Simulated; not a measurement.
# K3NbHOF7: field gradients as cell or settings change

More tests of how the quadrupolar parameters of K3NbHOF7 respond to changes of cell, atoms or settings. The cell is a structure deposited in the COD. Its positions were relaxed in an earlier run. Planned: equal xy, yz and zx shear strains of -1 %; a check of chi_scale with shift; atom 21 (F) moved by 0.15 Å; atom 19 (F) moved by 0.15 Å.

Computed with an electronic-structure code (DFT, PBE, plane-wave PAW, default files, scalar-relativistic, as far as a step names no other, unless a step's input says otherwise).

2 further runs of the same task are left out: 2 that didn't finish.

**1. The system as given**

It takes space group C2/c (No. 15, monoclinic). Conventional cell: a = 8.840 Å, b = 14.050 Å, c = 6.830 Å, α = 90.00°, β = 93.43°, γ = 90.00°. K (site symmetry 1) is surrounded by 6 F at 2.59 to 2.94 Å and 1 O at 2.85 Å. K (site symmetry 2) has 6 F at 2.61 to 2.74 Å and 2 H at 2.77 Å as nearest neighbours. Nb (site symmetry 2) is surrounded by 1 O at 1.76 Å and 5 F at 1.97 to 2.10 Å. H (site symmetry -1) has 2 F at 1.14 Å as nearest neighbours. Around O (site symmetry 2) lie 1 Nb at 1.76 Å. Around F (site symmetry 1) lie 1 H at 1.14 Å. F (site symmetry 2) has 1 Nb at 2.10 Å and 2 K at 2.68 Å as nearest neighbours. F (site symmetry 1) is surrounded by 1 Nb at 1.98 Å and 2 K at 2.70 to 2.74 Å. Only part of the 9 independent sites is listed.

Structure file:

```xyz
26
Lattice="4.4200 -7.0250 0.0000 4.4200 7.0250 0.0000 -0.4086 0.0000 6.8178" Properties=species:S:1:pos:R:3 pbc="T T T"
K     6.5179   -1.4088    5.3138
K     1.7092   -1.4088    4.9128
K     1.9135    1.4088    1.5039
K     6.7222    1.4088    1.9050
K     4.3178   -2.1854    1.7044
K     4.1135    2.1854    5.1133
Nb    4.3178    4.6784    1.7044
Nb    4.1135   -4.6784    5.1133
H     4.4200    0.0000    0.0000
H     4.2157    0.0000    3.4089
O     4.3178    6.4338    1.7044
O     4.1135   -6.4338    5.1133
F     5.3140   -0.2850    3.2681
F     3.3217   -0.2850    0.1408
F     3.1174    0.2850    3.5497
F     5.1097    0.2850    6.6770
F     4.3178    2.5808    1.7044
F     4.1135   -2.5808    5.1133
F     3.8417    4.4578    3.6145
F     4.3853    4.4578    6.6122
F     4.5896   -4.4578    3.2033
F     4.0460   -4.4578    0.2056
F     6.8504   -2.5813    1.1965
F     1.7853   -2.5813    2.2124
F     1.5810    2.5813    5.6213
F     6.6461    2.5813    4.6054
```

The earlier run gave: gap on the mesh 4.39 eV, largest force 0.009 eV/Å, pressure 1.5 GPa.

The printed gradients, by site:

```tsv
site	atoms	first shell	V_zz (10²¹ V/m²)	η	C_Q (MHz)
K1	1, 2, 3, 4	7 F at 2.59–3.09 Å, 1 O at 2.85 Å	-1.34	0.08	-1.95 (³⁹K)
K5	5, 6	6 F at 2.61–2.74 Å	1.20	0.52	1.75 (³⁹K)
Nb	7, 8	1 O at 1.76 Å, 5 F at 1.97–2.10 Å	-15.65	0.14	121 (⁹³Nb)
H	9, 10	2 F at 1.14 Å, angle 180°	0.85	0.19	0.058 (²H)
O	11, 12	1 Nb at 1.76 Å; also 2 K at 2.85 Å	-5.31	0.05	3.29 (¹⁷O)
F13	13, 14, 15, 16	1 H at 1.14 Å; also 4 K at 2.59–3.31 Å	10.43	0.10	–
F17	17, 18	1 Nb at 2.10 Å; also 2 K at 2.68 Å	2.37	0.05	–
F19	19, 20, 21, 22	1 Nb at 1.98 Å; also 3 K at 2.70–2.87 Å	5.06	0.74	–
F23	23, 24, 25, 26	1 Nb at 1.97 Å; also 3 K at 2.61–3.09 Å	4.89	0.81	–
```

V_zz is the principal component of the electric field gradient with the largest magnitude, η = (V_xx − V_yy)/V_zz and C_Q = eQV_zz/h. Quadrupole moments are those of Pyykkö's year-2017 table. A dash under C_Q marks elements without a common quadrupolar isotope.

**2. Equal xy, yz and zx shear strains of -1 %**

Input file input.yaml:

```yaml
crystal:
  lattice:
    - [4.455125, -7.0471, 0.013025]
    - [4.384875, 7.0029, -0.057225]
    - [-0.4427211858, -0.0320456632, 6.8198081617]
  atoms:
    - { symbol: K, position: [0.8736191468, 0.6730759417, 0.7794118298] }
    - { symbol: K, position: [0.3269240583, 0.1263808532, 0.7205881702] }
    - { symbol: K, position: [0.1263808532, 0.3269240583, 0.2205881702] }
    - { symbol: K, position: [0.6730759417, 0.8736191468, 0.2794118298] }
    - { symbol: K, position: [0.6555439873, 0.3444560127, 0.25] }
    - { symbol: K, position: [0.3444560127, 0.6555439873, 0.75] }
    - { symbol: Nb, position: [0.1670160025, 0.8329839975, 0.25] }
    - { symbol: Nb, position: [0.8329839975, 0.1670160025, 0.75] }
    - { symbol: H, position: [0.5, 0.5, 0.0] }
    - { symbol: H, position: [0.5, 0.5, 0.5] }
    - { symbol: O, position: [0.0420796402, 0.9579203598, 0.25] }
    - { symbol: O, position: [0.9579203598, 0.0420796402, 0.75] }
    - { symbol: F, position: [0.6435779065, 0.6030022767, 0.4793517357] }
    - { symbol: F, position: [0.3969977233, 0.3564220935, 0.0206482643] }
    - { symbol: F, position: [0.3564220935, 0.3969977233, 0.5206482643] }
    - { symbol: F, position: [0.6030022767, 0.6435779065, 0.9793517357] }
    - { symbol: F, position: [0.3163120753, 0.6836879247, 0.25] }
    - { symbol: F, position: [0.6836879247, 0.3163120753, 0.75] }
    - { symbol: F, position: [0.1418102808, 0.7763730593, 0.5301520366] }
    - { symbol: F, position: [0.2236269407, 0.8581897192, 0.9698479634] }
    - { symbol: F, position: [0.8581897192, 0.2236269407, 0.4698479634] }
    - { symbol: F, position: [0.7763730593, 0.1418102808, 0.0301520366] }
    - { symbol: F, position: [0.966763423, 0.5993237892, 0.1754987096] }
    - { symbol: F, position: [0.4006762108, 0.033236577, 0.3245012904] }
    - { symbol: F, position: [0.033236577, 0.4006762108, 0.8245012904] }
    - { symbol: F, position: [0.5993237892, 0.966763423, 0.6754987096] }
kpoints:
  mp_grid: { grid: [3, 3, 3] }
scf:
  occupations: { method: fermi_dirac, width: 0.02 }
hamiltonian:
  xc: pbe
  pseudopotentials: { kind: paw }
output:
  forces: true
  stress: true
  populations: true
  efg:
    quadrupole_moments_barn: { K: 0.0603, Nb: -0.32, H: 0.00285783, O: -0.02558 }
    contact_densities: true
```

Command:

```console
$ dft run input.yaml --threads 4 --pin off --max-ram 8192MiB --backend cpu --events-out ev --progress --plain --runs-dir out
```

Output:

```text
Warning: RAYON_NUM_THREADS=4 ignored (pool sized by the plan → 4); use --threads N
Nb: output.efg is read without spin–orbit coupling, which moves field gradients at and beside such atoms by some per cent and up to a factor of two; PAW files take it under magnetization.noncollinear and magnetization.spin_orbit
Engine: dft, x86_64-unknown-linux-gnu
Pseudopotentials: kind: paw
Pseudopotential: K, paw, valence charge 9, recommended cutoff 420 eV (normal), K.paw
Pseudopotential: Nb, paw, valence charge 13, recommended cutoff 420 eV (normal), Nb.paw
Pseudopotential: H, paw, valence charge 1, recommended cutoff 420 eV (normal), H.paw
Pseudopotential: O, paw, valence charge 6, recommended cutoff 420 eV (normal), O.paw
Pseudopotential: F, paw, valence charge 7, recommended cutoff 420 eV (normal), F.paw
Functional definition: PBE
  parameter kappa = 0.804
  parameter beta = 0.06672455060314922
  exchange = pbe_x(kappa = kappa, mu = beta*pi^2/3)
  correlation = pbe_c(beta = beta)
Crystal: 26 atoms, lattice volume = 423.358 Å³
Basis set: ecut = 420 eV, 8263 PW (Γ), exchange–correlation on 120×120×96 points (8 copies of the dense FFT grid, shifted against one another)
Bands: 122, of which v1, the nominal top of the filled ones, is band 96 counted from 1 (95 counted from 0)
Symmetry: 2 space group operations
Space group: P-1 (ITA 2), of the structure as read, at distance tolerance 7.5e-5 Å
k-points: 14 of 27
Non-local potential: K, projectors of the file, l = 0: 3, l = 1: 2, l = 2: 2
Non-local potential: Nb, projectors of the file, l = 0: 3, l = 1: 2, l = 2: 2, l = 3: 1
Non-local potential: H, projectors of the file, l = 0: 2, l = 1: 1
Non-local potential: O, projectors of the file, l = 0: 2, l = 1: 2, l = 2: 1
Non-local potential: F, projectors of the file, l = 0: 2, l = 1: 2, l = 2: 1
PAW form: soft (Blöchl's): semilocal exchange-correlation on the pseudo side does not see the compensation charge
PAW one-centre angular grid: K, 110 points (default); XC on 64 Gauss nodes
PAW one-centre angular grid: Nb, 590 points (default); XC on 64 Gauss nodes
PAW one-centre angular grid: H, 110 points (default); XC on 64 Gauss nodes
PAW one-centre angular grid: O, 110 points (default); XC on 64 Gauss nodes
PAW one-centre angular grid: F, 110 points (default); XC on 64 Gauss nodes
Initial density: superposition of atomic densities (neutral atoms: chi_scale 0, normalization atom), corrected by the library's trained network
Initial wavefunctions: pseudopotential atomic-orbital guess
Functional: x = pbe(κ = 0.804, μ = 0.2195149727645171), c = pbe(β = 0.06672455060314922)
SCF iter   1: F=—  HF=-30843.987470 eV  |F-HF|=—  |Δ(HF+E_count)|=         —  Δρ=2.25e-3  dr2=2.92e-2  ethr=1.77e-3  ⟨swp⟩=6.0  Hψ=6970  notcnv=0  defer=77
preconditioner: auto → Resta (q_TF=auto, 2.391 Å⁻¹)  ε∞=3.0  [insulator: Δε(μ)=4.416 eV  Ē_g=17.006 eV  σ=0.020 eV  W_gap=1.00  n_scr=92 (ndim 8)  ℏωp=23.9 eV  f_vac=0.188  D(μ)=0.00/eV (n_scr^D=0)  ε∞_Penn≈3.0]
SCF iter   2: F=—  HF=-30843.985914 eV  |F-HF|=—  |Δ(HF+E_count)|=   1.56e-3  Δρ=1.32e-3  dr2=9.09e-3  ethr=1.52e-5  ⟨swp⟩=2.1  Hψ=3166  notcnv=0  defer=279
SCF iter   3: F=—  HF=-30843.985180 eV  |F-HF|=—  |Δ(HF+E_count)|=   7.34e-4  Δρ=8.12e-4  dr2=4.86e-3  ethr=4.73e-6  ⟨swp⟩=2.0  Hψ=2466  notcnv=0  defer=279
SCF iter   4: F=—  HF=-30843.984383 eV  |F-HF|=—  |Δ(HF+E_count)|=   7.97e-4  Δρ=4.06e-4  dr2=9.35e-4  ethr=2.53e-6  ⟨swp⟩=2.0  Hψ=2466  notcnv=0  defer=279
SCF iter   5: F=—  HF=-30843.984182 eV  |F-HF|=—  |Δ(HF+E_count)|=   2.00e-4  Δρ=1.61e-4  dr2=1.42e-4  ethr=4.87e-7  ⟨swp⟩=2.0  Hψ=2381  notcnv=0  defer=279
SCF iter   6: F=—  HF=-30843.984172 eV  |F-HF|=—  |Δ(HF+E_count)|=   9.89e-6  Δρ=6.43e-5  dr2=1.27e-5  ethr=7.38e-8  ⟨swp⟩=2.0  Hψ=2147  notcnv=0  defer=279
SCF iter   7: F=—  HF=-30843.984349 eV  |F-HF|=—  |Δ(HF+E_count)|=   1.77e-4  Δρ=2.75e-5  dr2=1.87e-6  ethr=6.63e-9  ⟨swp⟩=2.7  Hψ=2596  notcnv=0  defer=279
SCF iter   8: F=—  HF=-30843.984350 eV  |F-HF|=—  |Δ(HF+E_count)|=   6.99e-7  Δρ=7.15e-6  dr2=1.66e-7  ethr=9.75e-10  ⟨swp⟩=3.0  Hψ=2795  notcnv=0  defer=279
SCF iter   9: F=-30843.984350 eV  HF=-30843.984350 eV  |F-HF|=2.91e-9  |Δ(HF+E_count)|=   1.65e-7  Δρ=3.08e-6  dr2=2.85e-8  ethr=5.21e-11  ⟨swp⟩=11.9  Hψ=8536  notcnv=0
SCF 1 converged in 9 iterations: F = -30843.984350 eV  dr2 = 2.85e-8
SCF converged after 9 iterations
Free energy (F): -30843.984350 eV
Harris-Foulkes:  -30843.984350 eV  (|F-HF|=2.91e-9)
Internal energy: -30843.984350 eV  (E = F + TS)
E sigma→0 (E₀):  -30843.984350 eV
Fermi energy:    3.542889 eV
--- Per-component energies (eV) ---
  E_band       = -1797.164337
  E_kinetic    = 5582.498977
  E_local      = -16543.357946  (includes V_loc(G=0)·N_el)
  E_nonlocal   = 1429.950858
  E_hartree    = 6088.434136
  E_xc         = -2449.321034
  E_vxc        = -3063.590836  (∫ρ·V_xc dr)
  E_paw        = -13957.402302  (= ΣΔE_a)
  E_vpaw       = -1379.559575  (= ΣTr[D̂ρ^β])
  E_aug_tail   = 0.031973  (compensation charges beyond the density's cutoff)
  E_ewald      = -10994.819013
  E_smearing   = -0.000000  (= −TS)
  E_closure    = 0.000000  (closes the sum)
  Σ components = -30843.984350   (vs F -30843.984350, Δ=0.00e0)
--- Forces (eV/Å), atoms counted from 1 ---
  atom   1  K      0.01340963     0.01257323    -0.00159412
  atom   2  K     -0.00361485    -0.00866791    -0.01026552
  atom   3  K     -0.01340963    -0.01257323     0.00159412
  atom   4  K      0.00361485     0.00866791     0.01026552
  atom   5  K     -0.01043084    -0.01507831    -0.01740269
  atom   6  K      0.01043084     0.01507831     0.01740269
  atom   7  Nb     0.04983572     0.00863109     0.03742934
  atom   8  Nb    -0.04983572    -0.00863109    -0.03742934
  atom   9  H      0.00000000     0.00000000     0.00000000
  atom  10  H      0.00000000     0.00000000     0.00000000
  atom  11  O      0.03931736    -0.00584461     0.04058968
  atom  12  O     -0.03931736     0.00584461    -0.04058968
  atom  13  F     -0.08617088     0.03943335     0.02004513
  atom  14  F     -0.01759527    -0.00035052     0.03001933
  atom  15  F      0.08617088    -0.03943335    -0.02004513
  atom  16  F      0.01759527     0.00035052    -0.03001933
  atom  17  F     -0.03056555    -0.00486013    -0.03907942
  atom  18  F      0.03056555     0.00486013     0.03907942
  atom  19  F      0.03744060     0.03108173    -0.07049831
  atom  20  F     -0.03578501    -0.01251638     0.04266688
  atom  21  F     -0.03744060    -0.03108173     0.07049831
  atom  22  F      0.03578501     0.01251638    -0.04266688
  atom  23  F     -0.10129795    -0.06149521    -0.04764731
  atom  24  F      0.03538554     0.04386811     0.03783743
  atom  25  F      0.10129795     0.06149521     0.04764731
  atom  26  F     -0.03538554    -0.04386811    -0.03783743
  max |Σ_I F_I| component: 0.00e0 eV/Å
--- Stress (GPa, compression-positive) ---
        1.568846       0.293926       0.207413
        0.293926       1.460638       0.259416
        0.207413       0.259416       1.577077
  P = ⅓ Tr σ = 1.5355 GPa (15.355 kbar)
--- PAW observables at the nuclei: V_zz in 10²¹ V/m², potentials from the cell's mean, atoms counted from 1 ---
  atom   1  K  V_zz =    -1.404851   η = 0.1966   by run symmetry: allowed   C_q = -2.0483 MHz
            electrostatic potential = -2064.112024 V   contact ρ = 34766.457192 e/Å³
  atom   2  K  V_zz =    -1.275753   η = 0.1850   by run symmetry: allowed   C_q = -1.8601 MHz
            electrostatic potential = -2064.118043 V   contact ρ = 34766.461439 e/Å³
  atom   3  K  V_zz =    -1.404851   η = 0.1966   by run symmetry: allowed   C_q = -2.0483 MHz
            electrostatic potential = -2064.112024 V   contact ρ = 34766.457192 e/Å³
  atom   4  K  V_zz =    -1.275753   η = 0.1850   by run symmetry: allowed   C_q = -1.8601 MHz
            electrostatic potential = -2064.118043 V   contact ρ = 34766.461439 e/Å³
  atom   5  K  V_zz =    +1.182925   η = 0.3926   by run symmetry: allowed   C_q = +1.7248 MHz
            electrostatic potential = -2063.891516 V   contact ρ = 34766.411787 e/Å³
  atom   6  K  V_zz =    +1.182925   η = 0.3926   by run symmetry: allowed   C_q = +1.7248 MHz
            electrostatic potential = -2063.891516 V   contact ρ = 34766.411787 e/Å³
  atom   7  Nb V_zz =   -15.636487   η = 0.1908   by run symmetry: allowed   C_q = +120.9883 MHz
            electrostatic potential = -6127.082521 V   contact ρ = 540930.525091 e/Å³
  atom   8  Nb V_zz =   -15.636487   η = 0.1908   by run symmetry: allowed   C_q = +120.9883 MHz
            electrostatic potential = -6127.082521 V   contact ρ = 540930.525091 e/Å³
  atom   9  H  V_zz =    +0.862768   η = 0.1802   by run symmetry: allowed   C_q = +0.0596 MHz
            electrostatic potential = -35.297338 V   contact ρ = 2.171681 e/Å³
  atom  10  H  V_zz =    +0.795274   η = 0.2001   by run symmetry: allowed   C_q = +0.0550 MHz
            electrostatic potential = -35.247386 V   contact ρ = 2.157617 e/Å³
  atom  11  O  V_zz =    -5.317342   η = 0.0810   by run symmetry: allowed   C_q = +3.2889 MHz
            electrostatic potential = -618.895868 V   contact ρ = 2160.044692 e/Å³
  atom  12  O  V_zz =    -5.317342   η = 0.0810   by run symmetry: allowed   C_q = +3.2889 MHz
            electrostatic potential = -618.895868 V   contact ρ = 2160.044692 e/Å³
  atom  13  F  V_zz =   +10.537039   η = 0.0831   by run symmetry: allowed
            electrostatic potential = -735.366092 V   contact ρ = 3126.822401 e/Å³
  atom  14  F  V_zz =   +10.394098   η = 0.1023   by run symmetry: allowed
            electrostatic potential = -735.387232 V   contact ρ = 3126.789899 e/Å³
  atom  15  F  V_zz =   +10.537039   η = 0.0831   by run symmetry: allowed
            electrostatic potential = -735.366092 V   contact ρ = 3126.822401 e/Å³
  atom  16  F  V_zz =   +10.394098   η = 0.1023   by run symmetry: allowed
            electrostatic potential = -735.387232 V   contact ρ = 3126.789899 e/Å³
  atom  17  F  V_zz =    +2.386137   η = 0.0573   by run symmetry: allowed
            electrostatic potential = -735.823356 V   contact ρ = 3127.341878 e/Å³
  atom  18  F  V_zz =    +2.386137   η = 0.0573   by run symmetry: allowed
            electrostatic potential = -735.823356 V   contact ρ = 3127.341878 e/Å³
  atom  19  F  V_zz =    +5.141149   η = 0.7230   by run symmetry: allowed
            electrostatic potential = -734.554868 V   contact ρ = 3127.515213 e/Å³
  atom  20  F  V_zz =    +5.131814   η = 0.7233   by run symmetry: allowed
            electrostatic potential = -734.535798 V   contact ρ = 3127.511550 e/Å³
  atom  21  F  V_zz =    +5.141149   η = 0.7230   by run symmetry: allowed
            electrostatic potential = -734.554868 V   contact ρ = 3127.515213 e/Å³
  atom  22  F  V_zz =    +5.131814   η = 0.7233   by run symmetry: allowed
            electrostatic potential = -734.535798 V   contact ρ = 3127.511550 e/Å³
  atom  23  F  V_zz =    +4.778560   η = 0.8478   by run symmetry: allowed
            electrostatic potential = -734.533169 V   contact ρ = 3127.667134 e/Å³
  atom  24  F  V_zz =    +4.814852   η = 0.8382   by run symmetry: allowed
            electrostatic potential = -734.568469 V   contact ρ = 3127.658361 e/Å³
  atom  25  F  V_zz =    +4.778560   η = 0.8478   by run symmetry: allowed
            electrostatic potential = -734.533169 V   contact ρ = 3127.667134 e/Å³
  atom  26  F  V_zz =    +4.814852   η = 0.8382   by run symmetry: allowed
            electrostatic potential = -734.568469 V   contact ρ = 3127.658361 e/Å³
--- Band table (eV; the first three rows and the last of 14) ---
  k-point 0: bands = ["-52.5053", "-52.5053", "-28.8735", "-28.8728", "-28.8202", "-28.8201", "-28.7635", "-28.7632", "-24.9101", "-24.9064", "-24.6788", "-24.6707", "-24.6670", "-24.6603", "-19.7379", "-19.7071", "-19.6890", "-19.6619", "-19.6618", "-19.6472", "-19.1214", "-19.1136", "-19.1133", "-19.0731", "-18.5098", "-18.4869", "-18.2001", "-18.2000", "-13.0544", "-13.0037", "-8.4737", "-8.4650", "-8.4453", "-8.4250", "-8.4110", "-8.4103", "-8.2331", "-8.2253", "-8.2191", "-8.2108", "-8.2052", "-8.2046", "-8.1941", "-8.1923", "-8.1432", "-8.1404", "-8.1364", "-8.1115", "-3.7710", "-3.7304", "-2.8225", "-2.7782", "-2.4684", "-2.4241", "-2.1179", "-1.9279", "-1.7530", "-1.7466", "-1.7073", "-1.5923", "-1.3403", "-1.2191", "-1.0943", "-1.0123", "-0.9494", "-0.8565", "-0.7378", "-0.7177", "-0.6306", "-0.5880", "-0.5689", "-0.5518", "-0.4731", "-0.4419", "-0.3778", "-0.2453", "-0.2014", "-0.2002", "-0.0792", "0.0613", "0.2605", "0.2758", "0.2835", "0.3581", "0.4144", "0.5513", "0.6239", "0.6318", "0.7100", "0.7188", "0.9984", "1.0953", "1.1174", "1.2390", "1.2889", "1.3594", "5.7522", "5.7846", "6.8092", "6.8881", "6.9320", "7.0068", "7.8356", "8.9373", "9.1944", "9.8291", "10.3183", "10.5221", "10.8436", "10.8746", "10.9311", "11.1280", "11.4191", "11.4337", "11.5524", "11.6552", "11.6607", "11.7274", "11.8371", "12.1020", "12.1836", "12.2257"]
[... 3 lines left out ...]
--- Löwdin populations: 26 sites ---
  site symbol       q [e]
     0      K      8.1609
     1      K      8.1604
     2      K      8.1609
     3      K      8.1604
     4      K      8.1489
     5      K      8.1489
     6     Nb     11.2352
     7     Nb     11.2352
     8      H      0.5790
     9      H      0.5803
    10      O      6.5463
    11      O      6.5463
    12      F      7.5929
    13      F      7.5933
    14      F      7.5929
    15      F      7.5933
    16      F      7.6000
    17      F      7.6000
    18      F      7.5094
    19      F      7.5079
    20      F      7.5094
    21      F      7.5079
    22      F      7.4882
    23      F      7.4917
    24      F      7.4882
    25      F      7.4917
  spilling = 0.004012 (of n_electrons = 192.000000)
```

It took 11 s on 4 threads of an x86-64 CPU, shared host; peak memory 1.6 GiB.

The run ends with gap on the mesh 4.39 eV, largest force 0.128 eV/Å, pressure 1.5 GPa.

Against step 1 (V_zz in 10²¹ V/m²; 12 of 14 rows, with the four largest changes of size):

```
site   atoms  V_zz, PBE relaxed  V_zz, changed cell  η, PBE relaxed  η, changed cell
  K1    1, 3              -1.34               -1.40            0.08             0.20
  K1    2, 4              -1.34               -1.28            0.08             0.19
  K5    5, 6               1.20                1.18            0.52             0.39
  Nb    7, 8             -15.65              -15.64            0.14             0.19
   H       9               0.85                0.86            0.19             0.18
   H      10               0.85                0.80            0.19             0.20
   O  11, 12              -5.31               -5.32            0.05             0.08
 F13  13, 15              10.43               10.54            0.10             0.08
 F13  14, 16              10.43               10.39            0.10             0.10
 F19  19, 21               5.06                5.14            0.74             0.72
 F19  20, 22               5.06                5.13            0.74             0.72
 F23  23, 25               4.89                4.78            0.81             0.85
```

The sizes of the gradients above 0.15 moved by 1.5 % in the median, 6 % at the site that moves most (small gradients counted from 0.15; H, 0.85 to 0.80).

Fractional positions are held here; bonds stretch or shrink with the cell.

(Continued in part 2 of 4.)
